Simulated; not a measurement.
# LaAs: properties at the relaxed cell, part 2 of 2

This session takes LaAs and sets out to see whether it has a gap, which orbitals make up the states near it and how charge is shared, compare with the cell as listed and fit an equation of state.

DFT PBE, scalar-relativistic, plane waves, PAW. The steps go on from the part before.

### Step 8. The cell scaled to 0.91 of its volume

File input.yaml:

```yaml
crystal:
  lattice:
    - [0.0, 3.0019260033, 3.0019260033]
    - [3.0019260033, 0.0, 3.0019260033]
    - [3.0019260033, 3.0019260033, 0.0]
  atoms:
    - { symbol: La, position: [0.5, 0.5, 0.5] }
    - { symbol: As, position: [0.0, 0.0, 0.0] }
basis:
  ecutwfc: 420
kpoints:
  mp_grid: { grid: [12, 12, 12] }
hamiltonian:
  xc: pbe
scf:
  occupations: { method: gaussian, width: 0.1 }
output:
  forces: true
  stress: true
  eigenvalues: true
```

On the command line:

```sh
$ dft run input.yaml --threads 1 --pin off --max-ram 2560MiB --backend cpu --events-out ev --progress --plain --runs-dir out
```

What it wrote, shortened:

```text
[...]
SCF converged after 6 iterations
Free energy (F): -11109.251443 eV
[...]
E sigma→0 (E₀):  -11109.251012 eV
Entropy (-TS):   -0.000861 eV (-0.431 meV/atom)
Fermi energy:    10.906684 eV
[...]
--- Forces (eV/Å), atoms counted from 1 ---
  atom   1  La     0.00000000    -0.00000000    -0.00000000
  atom   2  As     0.00000000    -0.00000000    -0.00000000
[...]
--- Stress (GPa, compression-positive) ---
        7.382443       0.000000      -0.000000
        0.000000       7.382443      -0.000000
       -0.000000      -0.000000       7.382443
  P = ⅓ Tr σ = 7.3824 GPa (73.824 kbar)
--- Band table (eV; the first three rows and the last of 72) ---
  k-point 0: bands = ["-23.0673", "-23.0673", "-23.0536", "-23.0536", "-23.0536", "-20.8676", "-4.4273", "-4.4273", "-4.4273", "0.8812", "11.0373", "11.0373", "11.0373", "12.5771", "12.5771", "12.5771", "13.4801"]
[...]
```

It took 3.3 s on 1 thread of Intel Xeon 6975P-C (Granite Rapids), shared host; peak memory 0.45 GiB.

### Step 9. Volume × 1.10

Changes to input.yaml since step 8:

```diff
@@ -2,5 +2,5 @@
   lattice:
-    - [0.0, 3.0019260033, 3.0019260033]
-    - [3.0019260033, 0.0, 3.0019260033]
-    - [3.0019260033, 3.0019260033, 0.0]
+    - [0.0, 3.1977934877, 3.1977934877]
+    - [3.1977934877, 0.0, 3.1977934877]
+    - [3.1977934877, 3.1977934877, 0.0]
   atoms:
@@ -20 +20,5 @@
   eigenvalues: true
+  write_density: true
+  write_potential: true
+  elf: true
+  volumetric_format: npy
```

On the command line:

```sh
$ dft run input.yaml --threads 1 --pin off --max-ram 2560MiB --backend cpu --events-out ev --progress --plain --runs-dir out
```

What it wrote, shortened:

```text
Warning: RAYON_NUM_THREADS=1 ignored (pool sized by the plan → 1); use --threads N
[...]
[... 4 set-up lines as earlier in the session ...]
[...]
Crystal: 2 atoms, lattice volume = 65.401 Å³
Basis set: ecut = 420 eV, 1243 PW (Γ), exchange–correlation on 64×64×64 points (8 copies of the dense FFT grid, shifted against one another)
Bands: 17, of which v1, the nominal top of the filled ones, is band 13 counted from 1 (12 counted from 0)
[... 1 set-up line as earlier in the session ...]
Space group: Fm-3m (ITA 225), of the structure as read, at distance tolerance 4.0e-5 Å
k-points: 72 of 1728
[...]
SCF iter   1: F=—  HF=-11109.261340 eV  |F-HF|=—  |Δ(HF+E_count)|=         —  Δρ=8.25e-4  dr2=8.91e-4  ethr=1.77e-3  ⟨swp⟩=3.9  Hψ=4906  notcnv=0
[...]
SCF iter   6: F=-11109.260880 eV  HF=-11109.260880 eV  |F-HF|=1.33e-8  |Δ(HF+E_count)|=   1.70e-7  Δρ=5.51e-6  dr2=3.16e-8  ethr=3.85e-10  ⟨swp⟩=9.4  Hψ=9305  notcnv=0
[...]
SCF converged after 6 iterations
Free energy (F): -11109.260880 eV
[...]
E sigma→0 (E₀):  -11109.260671 eV
Entropy (-TS):   -0.000419 eV (-0.209 meV/atom)
Fermi energy:    8.648878 eV
[...]
--- Forces (eV/Å), atoms counted from 1 ---
  atom   1  La     0.00000000    -0.00000000    -0.00000000
  atom   2  As    -0.00000000     0.00000000    -0.00000000
[...]
--- Stress (GPa, compression-positive) ---
       -5.115310      -0.000000      -0.000000
       -0.000000      -5.115310      -0.000000
       -0.000000       0.000000      -5.115310
  P = ⅓ Tr σ = -5.1153 GPa (-51.153 kbar)
--- Band table (eV; the first three rows and the last of 72) ---
  k-point 0: bands = ["-25.4078", "-25.4078", "-25.3997", "-25.3997", "-25.3997", "-23.9005", "-7.4466", "-7.4466", "-7.4466", "-1.0450", "8.6394", "8.6394", "8.6394", "10.2103", "10.2103", "10.2103", "10.5543"]
[...]
```

Wall time 4.5 s (1 thread of Intel Xeon 6975P-C (Granite Rapids), shared host); peak memory 0.5 GiB.

Axes a, b and c in the maps are those of this run's conventional cell (a, b, c = 6.396, 6.396, 6.396 Å).

Density in a lattice plane of the grid's cell (edges 6.40 and 6.40 Å, at 0.000 of the third edge), which holds La and As.

Ten even steps from '0' (0.05 e/Å³) to '9' (33.88 e/Å³):
```
430000000000000000000003
000000000000000000000000
000000000000000000000000
000000000000000000000000
000000000000000000000000
000000000000000000000000
000000000000000000000000
000000000000000000000000
000000000003430000000000
000000000016961000000000
000000000003430000000000
000000000000000000000000
000000000000000000000000
000000000000000000000000
000000000000000000000000
000000000000000000000000
000000000000000000000000
000000000000000000000000
430000000000000000000003
961000000000000000000016
```
Columns run along the first of these edges and rows up along the second, over one cell in 24 and 20 even steps from the bottom left corner. Atoms in the plane (fractional): La at (0.00, 0.50), La at (0.50, 0.00), As at (0.00, 0.00), As at (0.50, 0.50).

ELF in the same plane.

Values, 12 rows by 12 columns:
```
0.41 0.62 0.71 0.23 0.51 0.83 0.61 0.83 0.51 0.23 0.71 0.62
0.70 0.71 0.63 0.17 0.10 0.51 0.70 0.51 0.10 0.17 0.63 0.71
0.26 0.23 0.17 0.11 0.17 0.23 0.26 0.23 0.17 0.12 0.17 0.23
0.70 0.51 0.10 0.17 0.63 0.71 0.70 0.71 0.63 0.17 0.10 0.51
0.61 0.83 0.51 0.23 0.71 0.62 0.41 0.62 0.71 0.23 0.51 0.83
0.01 0.61 0.70 0.26 0.70 0.41 0.32 0.41 0.70 0.26 0.70 0.61
0.61 0.83 0.51 0.23 0.71 0.62 0.41 0.62 0.71 0.23 0.51 0.83
0.70 0.51 0.10 0.17 0.63 0.71 0.70 0.71 0.63 0.17 0.10 0.51
0.26 0.23 0.17 0.12 0.17 0.23 0.26 0.23 0.17 0.11 0.17 0.23
0.70 0.71 0.63 0.17 0.10 0.51 0.70 0.51 0.10 0.17 0.63 0.71
0.41 0.62 0.71 0.23 0.51 0.83 0.61 0.83 0.51 0.23 0.71 0.62
0.32 0.41 0.70 0.26 0.70 0.61 0.01 0.61 0.70 0.26 0.70 0.41
```
Columns run along the first of these edges and rows up along the second, over one cell in 12 and 12 even steps from the bottom left corner. Atoms in the plane (fractional): La at (0.00, 0.50), La at (0.50, 0.00), As at (0.00, 0.00), As at (0.50, 0.50).

Both are smooth fields of the valence electrons: close to the nuclei they are not physical.

Maxima of ELF outside the ion cores: 0.73 beside As, off the lines to its neighbours, 1.3 Å from As.

### Step 10. Point at V/V0 = 0.88

File input.yaml:

```yaml
crystal:
  lattice:
    - [0.0, 2.9685685089, 2.9685685089]
    - [2.9685685089, 0.0, 2.9685685089]
    - [2.9685685089, 2.9685685089, 0.0]
  atoms:
    - { symbol: La, position: [0.5, 0.5, 0.5] }
    - { symbol: As, position: [0.0, 0.0, 0.0] }
basis:
  ecutwfc: 420
kpoints:
  mp_grid: { grid: [12, 12, 12] }
hamiltonian:
  xc: pbe
scf:
  occupations: { method: gaussian, width: 0.1 }
output:
  forces: true
  stress: true
  eigenvalues: true
```

On the command line:

```sh
$ dft run input.yaml --threads 1 --pin off --max-ram 2560MiB --backend cpu --events-out ev --progress --plain --runs-dir out
```

What it wrote, shortened:

```text
[...]
SCF converged after 6 iterations
Free energy (F): -11109.151195 eV
[...]
E sigma→0 (E₀):  -11109.150661 eV
Entropy (-TS):   -0.001068 eV (-0.534 meV/atom)
Fermi energy:    11.361873 eV
[...]
--- Forces (eV/Å), atoms counted from 1 ---
  atom   1  La     0.00000000    -0.00000000     0.00000000
  atom   2  As     0.00000000    -0.00000000     0.00000000
[...]
--- Stress (GPa, compression-positive) ---
       10.711623       0.000000       0.000000
        0.000000      10.711623      -0.000000
        0.000000       0.000000      10.711623
  P = ⅓ Tr σ = 10.7116 GPa (107.116 kbar)
--- Band table (eV; the first three rows and the last of 72) ---
  k-point 0: bands = ["-22.6222", "-22.6222", "-22.6073", "-22.6073", "-22.6073", "-20.2933", "-3.8512", "-3.8512", "-3.8512", "1.2650", "11.5054", "11.5054", "11.5054", "13.0306", "13.0306", "13.0306", "14.0325"]
[...]
```

It took 2.2 s on 1 thread of Intel Xeon 6975P-C (Granite Rapids), shared host; peak memory 0.48 GiB.

### Step 11. Energy against volume

| volume (Å³/atom) | energy above the lowest point (meV/atom) | pressure (GPa) | gap on the mesh (eV) |
| --- | --- | --- | --- |
| 26.160 | 106.8 | 10.71 | 0.00 |
| 27.052 | 56.6 | 7.38 | 0.00 |
| 27.944 | 23.6 | 4.52 | 0.00 |
| 28.836 | 5.5 | 2.06 | 0.00 |
| 29.728 | 0.0 | -0.04 | 0.00 |
| 30.619 | 5.4 | -1.84 | 0.00 |
| 31.511 | 20.0 | -3.39 | 0.00 |
| 32.700 | 51.8 | -5.12 | 0.02 |

### Step 12. Outcome

The summary covers parts 1 to 2.

| quantity | value |
| --- | --- |
| gap | none (metal) |
| states at the Fermi level | 0.06 per eV per cell |
| Bader charges | La +1.58, As -1.58 e |
| listed cell | 2.7 meV/atom above the relaxed cell, 1.4 GPa, gap none (metal) |
| equilibrium volume of the fit | 29.71 Å³/atom |
| bulk modulus | 65 GPa |
| its pressure derivative | 4.1 |

Bands cross the Fermi level: a metal at this level of theory. Of the projected weight within 0.25 eV of the Fermi level, the largest part is As 4p (50 %) and La 5d (35 %). Charge transfer between the atoms is strong (Bader charges up to 1.6 e). The listed cell costs 2.7 meV/atom and carries a pressure of 1.4 GPa at this level. The fit puts the minimum at 29.71 Å³/atom with B = 65 GPa and B' = 4.1. Spin-orbit coupling is left out, which matters for the bands of La.
